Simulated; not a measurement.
# InI3F2: one candidate of a structure search, part 2 of 3

Aim: relax a trial structure of InI3F2 and see where it ends.

DFT PBE, scalar-relativistic, plane waves, PAW.

**4. Final relaxation**

input.yaml

```yaml
crystal:
  lattice:
    - [6.62192514, 0.0, 0.0]
    - [-3.31096257, 5.73475539, 0.0]
    - [0.0, 0.0, 4.97630129]
  atoms:
    - { symbol: In, position: [0.0, 0.0, 0.0] }
    - { symbol: I, position: [0.5, 0.0, 0.5], spin: 0.25 }
    - { symbol: I, position: [0.5, 0.5, 0.5], spin: 0.25 }
    - { symbol: I, position: [0.0, 0.5, 0.5], spin: 0.25 }
    - { symbol: F, position: [0.66666667, 0.33333333, 0.0], spin: 0.37 }
    - { symbol: F, position: [0.33333333, 0.66666667, 0.0], spin: 0.37 }
basis:
  ecutwfc: 420
kpoints:
  mp_grid: { grid: [6, 6, 8] }
hamiltonian:
  xc: pbe
scf:
  occupations: { method: gaussian, width: 0.1 }
output:
  forces: true
  stress: true
  eigenvalues: true
  populations: true
magnetization:
  spin_polarized: true
relax:
  adjacent_minimum: "off"
  f_tol: 0.01
  max_steps: 80
  cell: { stress_tol: 0.05 }
```

On the command line:

```sh
> dft run input.yaml --threads 1 --pin off --max-ram 2048MiB --backend cpu --events-out ev --progress --plain --runs-dir out
```

The log of the run:

```text
Warning: RAYON_NUM_THREADS=1 ignored (pool sized by the plan → 1); use --threads N
Engine: dft, aarch64-unknown-linux-gnu
Pseudopotentials: kind: paw
Pseudopotential: In, paw, valence charge 13, recommended cutoff 420 eV (normal), In.paw
Pseudopotential: I, paw, valence charge 17, recommended cutoff 420 eV (normal), I.paw
Pseudopotential: F, paw, valence charge 7, recommended cutoff 420 eV (normal), F.paw
Functional definition: PBE
  parameter kappa = 0.804
  parameter beta = 0.06672455060314922
  exchange = pbe_x(kappa = kappa, mu = beta*pi^2/3)
  correlation = pbe_c(beta = beta)
Crystal: 6 atoms, lattice volume = 188.976 Å³
Basis set: ecut = 420 eV, 3653 PW (Γ), exchange–correlation on 90×90×72 points (8 copies of the dense FFT grid, shifted against one another)
Bands: 48, of which v1, the nominal top of the filled ones, is band 39 counted from 1 (38 counted from 0)
Symmetry: 24 space group operations
Space group: P6/mmm (ITA 191), of the structure as read, at distance tolerance 5.7e-5 Å
Magnetic group: BNS 191.233 (UNI 1463), of the structure as read, at distance tolerance 5.7e-5 Å
k-points: 35 of 288
Non-local potential: In, projectors of the file, l = 0: 2, l = 1: 2, l = 2: 2, l = 3: 2
Non-local potential: I, projectors of the file, l = 0: 2, l = 1: 2, l = 2: 2, l = 3: 2
Non-local potential: F, projectors of the file, l = 0: 2, l = 1: 2, l = 2: 1
PAW form: soft (Blöchl's): semilocal exchange-correlation on the pseudo side does not see the compensation charge
PAW one-centre angular grid: In, 590 points (default); XC on 64 Gauss nodes
PAW one-centre angular grid: I, 590 points (default); XC on 64 Gauss nodes
PAW one-centre angular grid: F, 110 points (default); XC on 64 Gauss nodes
Starting moments: Σ|m| = 1.49 μB on 5 of 6 sites
Initial wavefunctions: pseudopotential atomic-orbital guess
Functional: x = pbe(κ = 0.804, μ = 0.2195149727645171), c = pbe(β = 0.06672455060314922)
SCF iter   1: F=—  HF=-29757.317574 eV  |F-HF|=—  |Δ(HF+E_count)|=         —  Δρ=1.34e-1 (↑9.93e-2 ↓1.34e-1)  dr2=1.52e2  dr2_m=6.76e-1  M=1.774 μB ∫|m|=1.960 μB  β_m=0.30  ethr=3.10e-3  ⟨swp⟩=10.6  Hψ=16387  notcnv=0
preconditioner: auto → Kerker (q_TF=auto, 2.354 Å⁻¹)  [metal: Δε(μ)=0.005 eV  Ē_g=7.264 eV  σ=0.100 eV  W_gap=0.03  n_scr=44 (ndim 8)  ℏωp=15.8 eV  f_vac=0.050  D(μ)=11.53/eV (n_scr^D=124)]
spin=Collinear: Kerker preconditioning applied to the charge; magnetization (m = ρ↑ − ρ↓) channel mixes plain (no charge-response kernel on spin).
SCF iter   2: F=—  HF=-29753.817615 eV  |F-HF|=—  |Δ(HF+E_count)|=    3.50e0  Δρ=7.11e-2 (↑4.09e-2 ↓7.11e-2)  dr2=1.93e1  dr2_m=5.84e-1  M=0.298 μB ∫|m|=0.393 μB  β_m=0.30  ethr=3.10e-3  ⟨swp⟩=4.5  Hψ=7906  notcnv=0  defer=130
SCF iter   3: F=—  HF=-29750.626418 eV  |F-HF|=—  |Δ(HF+E_count)|=    3.19e0  Δρ=3.81e-2 (↑2.08e-2 ↓3.81e-2)  dr2=7.10e0  dr2_m=2.10e-1  M=0.506 μB ∫|m|=0.554 μB  β_m=0.30  ethr=3.10e-3  ⟨swp⟩=2.0  Hψ=5948  notcnv=0  defer=277
SCF iter   4: F=—  HF=-29749.802342 eV  |F-HF|=—  |Δ(HF+E_count)|=   8.24e-1  Δρ=3.83e-2 (↑2.23e-2 ↓3.83e-2)  dr2=6.32e0  dr2_m=1.52e-1  M=1.299 μB ∫|m|=1.317 μB  β_m=0.30  ethr=3.10e-3  ⟨swp⟩=3.1  Hψ=6247  notcnv=0  defer=277
SCF iter   5: F=—  HF=-29749.150922 eV  |F-HF|=—  |Δ(HF+E_count)|=   6.51e-1  Δρ=1.26e-2 (↑5.09e-3 ↓1.26e-2)  dr2=8.38e-1  dr2_m=6.35e-2  M=0.646 μB ∫|m|=0.694 μB  β_m=0.30  ethr=3.10e-3  ⟨swp⟩=2.5  Hψ=6027  notcnv=0  defer=245
SCF iter   6: F=—  HF=-29749.029099 eV  |F-HF|=—  |Δ(HF+E_count)|=   1.22e-1  Δρ=9.43e-3 (↑4.03e-3 ↓9.43e-3)  dr2=4.39e-1  dr2_m=3.10e-2  M=0.638 μB ∫|m|=0.680 μB  β_m=0.30  ethr=1.07e-3  ⟨swp⟩=2.9  Hψ=4305  notcnv=0  defer=260
SCF iter   7: F=—  HF=-29748.933949 eV  |F-HF|=—  |Δ(HF+E_count)|=   9.52e-2  Δρ=1.99e-3 (↑1.92e-3 ↓1.99e-3)  dr2=2.71e-2  dr2_m=3.67e-3  M=0.797 μB ∫|m|=0.823 μB  β_m=1.00  ethr=5.63e-4  ⟨swp⟩=2.2  Hψ=3672  notcnv=0  defer=260
SCF iter   8: F=—  HF=-29748.934624 eV  |F-HF|=—  |Δ(HF+E_count)|=   6.75e-4  Δρ=1.80e-3 (↑1.26e-3 ↓1.80e-3)  dr2=2.61e-2  dr2_m=3.14e-4  M=0.835 μB ∫|m|=0.862 μB  β_m=1.00  ethr=3.48e-5  ⟨swp⟩=1.3  Hψ=3894  notcnv=0  defer=260
SCF iter   9: F=—  HF=-29748.930955 eV  |F-HF|=—  |Δ(HF+E_count)|=   3.67e-3  Δρ=8.28e-4 (↑6.04e-4 ↓8.28e-4)  dr2=1.60e-3  dr2_m=3.21e-4  M=0.822 μB ∫|m|=0.851 μB  β_m=0.30  ethr=3.35e-5  ⟨swp⟩=2.0  Hψ=3685  notcnv=0  defer=260
SCF iter  10: F=—  HF=-29748.931319 eV  |F-HF|=—  |Δ(HF+E_count)|=   3.65e-4  Δρ=6.16e-4 (↑6.16e-4 ↓4.38e-4)  dr2=1.96e-3  dr2_m=7.23e-5  M=0.830 μB ∫|m|=0.857 μB  β_m=0.30  ethr=2.06e-6  ⟨swp⟩=2.2  Hψ=4286  notcnv=0  defer=260
SCF iter  11: F=—  HF=-29748.932071 eV  |F-HF|=—  |Δ(HF+E_count)|=   7.52e-4  Δρ=7.71e-4 (↑2.36e-4 ↓7.71e-4)  dr2=1.08e-3  dr2_m=3.44e-4  M=0.811 μB ∫|m|=0.839 μB  β_m=0.30  ethr=2.06e-6  ⟨swp⟩=2.0  Hψ=4038  notcnv=0  defer=260
SCF iter  12: F=—  HF=-29748.932151 eV  |F-HF|=—  |Δ(HF+E_count)|=   8.00e-5  Δρ=2.94e-4 (↑2.94e-4 ↓2.51e-4)  dr2=4.32e-5  dr2_m=1.11e-4  M=0.816 μB ∫|m|=0.844 μB  β_m=0.30  ethr=1.38e-6  ⟨swp⟩=1.5  Hψ=3330  notcnv=0  defer=260
SCF iter  13: F=—  HF=-29748.932238 eV  |F-HF|=—  |Δ(HF+E_count)|=   8.61e-5  Δρ=3.23e-4 (↑3.23e-4 ↓1.09e-4)  dr2=1.48e-4  dr2_m=6.72e-5  M=0.816 μB ∫|m|=0.843 μB  β_m=0.30  ethr=5.54e-8  ⟨swp⟩=2.0  Hψ=4701  notcnv=0  defer=260
SCF iter  14: F=—  HF=-29748.932271 eV  |F-HF|=—  |Δ(HF+E_count)|=   3.36e-5  Δρ=2.48e-4 (↑2.48e-4 ↓2.09e-4)  dr2=1.46e-5  dr2_m=8.77e-5  M=0.810 μB ∫|m|=0.837 μB  β_m=0.30  ethr=5.54e-8  ⟨swp⟩=2.0  Hψ=4674  notcnv=0  defer=260
Mixer restart at iter 14: flushing history
spin-set hold released at iteration 14 (site moments contracting): the magnetisation degrees of freedom join the quasi-Newton model from the next iteration; the mixer history was flushed
SCF iter  15: F=—  HF=-29748.932301 eV  |F-HF|=—  |Δ(HF+E_count)|=   2.99e-5  Δρ=2.50e-4 (↑2.10e-4 ↓2.50e-4)  dr2=8.63e-6  dr2_m=8.90e-5  M=0.805 μB ∫|m|=0.832 μB  β_m=0.65  ethr=1.87e-8  ⟨swp⟩=1.5  Hψ=3436  notcnv=0  defer=260
SCF iter  16: F=—  HF=-29748.932338 eV  |F-HF|=—  |Δ(HF+E_count)|=   3.73e-5  Δρ=2.04e-4 (↑2.04e-4 ↓1.89e-4)  dr2=4.50e-6  dr2_m=6.47e-5  M=0.798 μB ∫|m|=0.825 μB  β_m=0.33  ethr=1.11e-8  ⟨swp⟩=2.0  Hψ=4516  notcnv=0  defer=260
SCF iter  17: F=—  HF=-29748.932375 eV  |F-HF|=—  |Δ(HF+E_count)|=   3.63e-5  Δρ=1.99e-4 (↑1.57e-4 ↓1.99e-4)  dr2=8.70e-6  dr2_m=5.31e-5  M=0.785 μB ∫|m|=0.812 μB  β_m=0.19  ethr=5.77e-9  ⟨swp⟩=2.0  Hψ=4846  notcnv=0  defer=260
SCF iter  18: F=—  HF=-29748.932412 eV  |F-HF|=—  |Δ(HF+E_count)|=   3.72e-5  Δρ=1.56e-4 (↑1.56e-4 ↓1.34e-4)  dr2=1.84e-6  dr2_m=3.54e-5  M=0.771 μB ∫|m|=0.797 μB  β_m=0.25  ethr=5.77e-9  ⟨swp⟩=2.9  Hψ=5968  notcnv=0  defer=260
SCF iter  19: F=—  HF=-29748.932475 eV  |F-HF|=—  |Δ(HF+E_count)|=   6.34e-5  Δρ=9.71e-5 (↑9.71e-5 ↓7.97e-5)  dr2=1.87e-6  dr2_m=1.31e-5  M=0.740 μB ∫|m|=0.764 μB  β_m=0.87  ethr=2.36e-9  ⟨swp⟩=3.0  Hψ=7112  notcnv=0  defer=260
SCF iter  20: F=—  HF=-29748.932557 eV  |F-HF|=—  |Δ(HF+E_count)|=   8.14e-5  Δρ=7.15e-5 (↑6.32e-5 ↓7.15e-5)  dr2=2.32e-6  dr2_m=7.16e-6  M=0.682 μB ∫|m|=0.705 μB  β_m=0.93  ethr=2.36e-9  ⟨swp⟩=3.7  Hψ=7678  notcnv=0  defer=260
SCF iter  21: F=—  HF=-29748.932604 eV  |F-HF|=—  |Δ(HF+E_count)|=   4.70e-5  Δρ=4.39e-5 (↑2.68e-5 ↓4.39e-5)  dr2=3.33e-6  dr2_m=1.85e-6  M=0.615 μB ∫|m|=0.635 μB  β_m=0.97  ethr=2.36e-9  ⟨swp⟩=3.9  Hψ=7900  notcnv=0  defer=260
SCF iter  22: F=—  HF=-29748.932612 eV  |F-HF|=—  |Δ(HF+E_count)|=   8.01e-6  Δρ=2.61e-5 (↑2.23e-5 ↓2.61e-5)  dr2=6.35e-6  dr2_m=3.19e-8  M=0.590 μB ∫|m|=0.610 μB  β_m=0.90  ethr=2.36e-9  ⟨swp⟩=3.0  Hψ=7136  notcnv=0  defer=260
SCF iter  23: F=—  HF=-29748.932611 eV  |F-HF|=—  |Δ(HF+E_count)|=   3.11e-7  Δρ=8.89e-6 (↑6.02e-6 ↓8.89e-6)  dr2=7.11e-7  dr2_m=4.12e-8  M=0.590 μB ∫|m|=0.609 μB  β_m=0.95  ethr=2.36e-9  ⟨swp⟩=2.0  Hψ=3955  notcnv=0  defer=260
SCF iter  24: F=—  HF=-29748.932611 eV  |F-HF|=—  |Δ(HF+E_count)|=  5.53e-10  Δρ=5.45e-6 (↑4.62e-6 ↓5.45e-6)  dr2=2.99e-7  dr2_m=8.15e-9  M=0.588 μB ∫|m|=0.607 μB  β_m=0.97  ethr=9.11e-10  ⟨swp⟩=2.0  Hψ=4534  notcnv=0  defer=260
SCF iter  25: F=—  HF=-29748.932611 eV  |F-HF|=—  |Δ(HF+E_count)|=   8.58e-8  Δρ=2.65e-6 (↑2.65e-6 ↓1.49e-6)  dr2=1.61e-8  dr2_m=5.00e-9  M=0.593 μB ∫|m|=0.612 μB  β_m=0.99  ethr=1.28e-10  ⟨swp⟩=13.6  Hψ=20385  notcnv=0
SCF iter  26: F=—  HF=-29748.932612 eV  |F-HF|=—  |Δ(HF+E_count)|=   1.76e-8  Δρ=6.34e-7 (↑5.82e-7 ↓6.34e-7)  dr2=7.26e-10  dr2_m=5.85e-10  M=0.592 μB ∫|m|=0.611 μB  β_m=0.99  ethr=2.07e-11  ⟨swp⟩=4.0  Hψ=9576  notcnv=0
SCF iter  27: F=-29748.932612 eV  HF=-29748.932612 eV  |F-HF|=1.20e-10  |Δ(HF+E_count)|=   2.96e-9  Δρ=4.11e-7 (↑2.36e-7 ↓4.11e-7)  dr2=3.06e-10  dr2_m=1.47e-10  M=0.591 μB ∫|m|=0.611 μB  ethr=1.00e-12  ⟨swp⟩=4.0  Hψ=9011  notcnv=0
SCF 1 converged in 27 iterations: F = -29748.932612 eV  dr2 = 3.06e-10
relax step   1: F+E_penalty+E_count = -29748.93261151 eV  Δ(F+E_penalty+E_count) = +0.000e0 eV  max|allowed force component| = 3.650e-18 eV/Å  Δτ_max = 0.0000 Å  P = -2.371 GPa  Ω = 188.976 Å³  (27 SCF iters, dr2 threshold 1.00e-7 eV, accepted)
[... from here on, the SCF cycles and remarks between the steps are left out ...]
relax step   2: F+E_penalty+E_count = -29749.18210798 eV  Δ(F+E_penalty+E_count) = -2.495e-1 eV  max|allowed force component| = 2.776e-17 eV/Å  Δτ_max = 0.0000 Å  P = -0.610 GPa  Ω = 173.531 Å³  energy of the carried Pulay correction = +1.480e-2 eV  (13 SCF iters, dr2 threshold 6.00e-7 eV, accepted)
relax step   3: F+E_penalty+E_count = -29749.19624179 eV  Δ(F+E_penalty+E_count) = -1.413e-2 eV  max|allowed force component| = 1.118e-17 eV/Å  Δτ_max = 0.0000 Å  P = +0.671 GPa  Ω = 168.068 Å³  energy of the carried Pulay correction = +2.029e-2 eV  (12 SCF iters, dr2 threshold 6.00e-7 eV, accepted)
relax step   4: F+E_penalty+E_count = -29749.20163018 eV  Δ(F+E_penalty+E_count) = -5.388e-3 eV  max|allowed force component| = 4.587e-17 eV/Å  Δτ_max = 0.0000 Å  P = +0.001 GPa  Ω = 171.053 Å³  energy of the carried Pulay correction = +1.725e-2 eV  (14 SCF iters, dr2 threshold 6.00e-7 eV, accepted)
relax step   5: F+E_penalty+E_count = -29749.20164460 eV  Δ(F+E_penalty+E_count) = -1.442e-5 eV  max|allowed force component| = 1.812e-17 eV/Å  Δτ_max = 0.0000 Å  P = +0.003 GPa  Ω = 171.217 Å³  energy of the carried Pulay correction = +1.707e-2 eV  (12 SCF iters, dr2 threshold 2.28e-8 eV, accepted)
relax step   6: F+E_penalty+E_count = -29749.19424302 eV  Δ(F+E_penalty+E_count) = +7.402e-3 eV  max|allowed force component| = 1.581e-17 eV/Å  Δτ_max = 0.0000 Å  P = -0.090 GPa  Ω = 171.217 Å³  stress off target by 1.42e-1 GPa  SCF on the basis re-selected at this cell (its energy is not comparable with the rows above)  (8 SCF iters)
relax step   7: F+E_penalty+E_count = -29749.19482457 eV  Δ(F+E_penalty+E_count) = -5.815e-4 eV  max|allowed force component| = 5.513e-17 eV/Å  Δτ_max = 0.0000 Å  P = +0.001 GPa  Ω = 170.877 Å³  energy of the carried Pulay correction = +3.168e-4 eV  (7 SCF iters, dr2 threshold 5.04e-8 eV, accepted)
relax step   8: F+E_penalty+E_count = -29749.19450231 eV  Δ(F+E_penalty+E_count) = +3.223e-4 eV  max|allowed force component| = 5.320e-17 eV/Å  Δτ_max = 0.0000 Å  P = -0.002 GPa  Ω = 170.877 Å³  stress off target by 6.68e-3 GPa  SCF on the basis re-selected at this cell (its energy is not comparable with the rows above)  (7 SCF iters)
basis re-selected at this cell: Δ(F+E_penalty+E_count) = +3.223e-4 eV, ΔP = -0.003 GPa vs the last step (what re-selecting the basis moved, of the pressure what is left beyond the Pulay correction that the steps carried, after the strain that the cell walked since its last selection, with what the two solves' SCF thresholds leave and, on support functions, any second-order correction that the steps lacked; it is no measure of the basis error at this ecutwfc). This SCF's stress stands 6.68e-3 GPa from its target on what of the cell is left free (relax.cell.stress_tol is 5.00e-2 GPa) and its largest allowed force component is 5.32e-17 eV/Å (relax.f_tol is 1.00e-2 eV/Å): within both
SCF converged after 7 iterations
Magnetization: -0.0001 μB (39.0000 up, 39.0000 down)
Absolute magnetization: 0.0001 μB (∫|ρ↑−ρ↓|, with the PAW one-centre terms)
Spin contamination: 0.0000 ħ² per cell (⟨S²⟩ above its minimum at these occupations)
Per-site moments (μB) at R_I (Å): [(3.215193920625436e-8, 1.4846570416596923), (-5.470470844315565e-6, 1.2836043944818547), (-5.4704708450994616e-6, 1.2836043944818545), (-5.470470844550055e-6, 1.2836043944818547), (-1.812266857355342e-5, 1.2836043944818545), (-1.8122668573650717e-5, 1.2836043944818547)]
Free energy (F): -29749.194502 eV
Harris-Foulkes:  -29749.194502 eV  (|F-HF|=8.00e-11)
Internal energy: -29749.173054 eV  (E = F + TS)
E sigma→0 (E₀):  -29749.183778 eV
Entropy (-TS):   -0.021448 eV (-3.575 meV/atom)
Fermi energy:    5.581880 eV
--- Per-component energies (eV) ---
  E_band       = -1280.973349
  E_kinetic    = 1211.079192
  E_local      = -8312.548030  (includes V_loc(G=0)·N_el)
  E_nonlocal   = 234.034965
  E_hartree    = 3965.712236
  E_xc         = -758.043326
  E_vxc        = -687.053473  (∫ρ·V_xc dr)
  E_paw        = -18988.261696  (= ΣΔE_a)
  E_vpaw       = -1657.914437  (= ΣTr[D̂ρ^β])
  E_aug_tail   = 0.003883  (compensation charges beyond the density's cutoff)
  E_ewald      = -7101.150279
  E_smearing   = -0.021448  (= −TS)
  E_closure    = 0.000000  (closes the sum)
  Σ components = -29749.194502   (vs F -29749.194502, Δ=0.00e0)
--- Forces (eV/Å), atoms counted from 1 ---
  atom   1  In     0.00000000     0.00000000     0.00000000
  atom   2  I     -0.00000000    -0.00000000     0.00000000
  atom   3  I     -0.00000000    -0.00000000     0.00000000
  atom   4  I     -0.00000000     0.00000000     0.00000000
  atom   5  F      0.00000000    -0.00000000     0.00000000
  atom   6  F     -0.00000000     0.00000000    -0.00000000
  max |Σ_I F_I| component: 1.16e-17 eV/Å
--- Stress (GPa, compression-positive) ---
       -0.005730       0.000000       0.000000
        0.000000      -0.005730       0.000000
        0.000000      -0.000000       0.006684
  P = ⅓ Tr σ = -0.0016 GPa (-0.016 kbar)
--- Band table (eV; the first three rows and the last of 70) ---
  k-point 0 ↑: bands = ["-39.9428", "-39.9250", "-39.9250", "-39.9038", "-39.9038", "-39.8770", "-39.7886", "-39.7774", "-39.7774", "-39.6717", "-39.6717", "-39.6672", "-39.6564", "-39.6456", "-39.6456", "-14.2076", "-14.1456", "-8.5433", "-8.5145", "-8.5145", "-8.4687", "-8.4623", "-8.4623", "-6.1848", "-6.1848", "-0.5695", "1.1753", "1.1753", "1.7139", "2.1254", "3.9610", "4.1235", "4.1235", "4.4399", "4.4399", "4.7204", "4.7204", "5.5778", "6.3997", "7.3800", "7.3800", "9.3429", "9.7677", "9.7677", "10.1149", "12.3673", "12.3673", "12.5538"]
[... 3 lines left out ...]
--- Relaxed structure (6 steps of the walk, 6 accepted, 2 SCFs on fresh bases) ---
  F+E_penalty+E_count = -29749.19450231 eV   max|allowed force component| = 5.320e-17 eV/Å   (the final SCF, on the basis selected at the relaxed cell)
  cell:  # Å, volume = 170.8772 Å³
    - [6.2339428556836145, -3.494749940927139e-33, -2.37056316566869e-33]
    - [-3.1169714278418073, 5.398752878762519, -4.064832045624139e-18]
    - [-1.5587698073561186e-33, -3.5272348288653455e-18, 5.077242513009757]
  atoms:
    - { symbol: In, position: [-7.505555807210926e-35, 4.751828003274083e-36, -1.6797758921829246e-37] }
    - { symbol: I, position: [0.49999999999999994, 1.925929944387236e-34, 0.5] }
    - { symbol: I, position: [0.49999999999999994, 0.49999999999999994, 0.5] }
    - { symbol: I, position: [1.6333563084266634e-19, 0.49999999999999994, 0.5] }
    - { symbol: F, position: [0.6666666666666665, 0.3333333333333333, -2.407412430484045e-34] }
    - { symbol: F, position: [0.3333333333333333, 0.6666666666666666, 9.62964972193618e-35] }
--- Löwdin populations: 6 sites ---
  site symbol       q [e]    m [muB]
     0     In     12.5905     0.0000
     1      I     16.6338    -0.0000
     2      I     16.6338    -0.0000
     3      I     16.6338    -0.0000
     4      F      7.6155    -0.0000
     5      F      7.6155    -0.0000
  spilling = 0.003551 (of n_electrons = 78.000000)
```

Wall time 7 min (1 thread of Arm Neoverse V2, shared host); peak memory 0.76 GiB.

Step by step:

| step | E - E(step 1) (eV/cell) | largest force component (eV/Å) | pressure (GPa) | volume (Å³) |
| --- | --- | --- | --- | --- |
| 1 | 0.0000 | 0.0000 | -2.37 | 188.98 |
| 2 | -0.2495 | 0.0000 | -0.61 | 173.53 |
| 3 | -0.2636 | 0.0000 | 0.67 | 168.07 |
| 4 | -0.2690 | 0.0000 | 0.00 | 171.05 |
| 5 | -0.2690 | 0.0000 | 0.00 | 171.22 |
| 6 | -0.2616 | 0.0000 | -0.09 | 171.22 |
| 7 | -0.2622 | 0.0000 | 0.00 | 170.88 |
| 8 | -0.2619 | 0.0000 | 0.00 | 170.88 |

Step 1 is the start. Steps 6, 8 each repeat the geometry before them on a plane-wave basis chosen anew, so the energy can jump there without any move.

|  | before | after | change |
| --- | --- | --- | --- |
| a (Å) | 6.622 | 6.234 | -5.9 % |
| b (Å) | 6.622 | 6.234 | -5.9 % |
| c (Å) | 4.976 | 5.077 | +2.0 % |
| volume (Å³/atom) | 31.50 | 28.48 | -9.6 % |
| shortest distance (Å) | 3.138 | 3.112 | -0.8 % |
| space group (0.01 Å) | P6/mmm | P6/mmm | same |

Forces and stress were held to the start's 24 operations: a distortion of lower symmetry was not tested.

By site:

| atom | Löwdin electrons |
| --- | --- |
| In1 | 12.59 |
| I2 | 16.63 |
| I3 | 16.63 |
| I4 | 16.63 |
| F5 | 7.62 |
| F6 | 7.62 |

The Löwdin counts miss 0.28 of the 78 electrons, which the atomic orbitals do not span, so they are no charges.

(Part 2 of 3 ends here.)
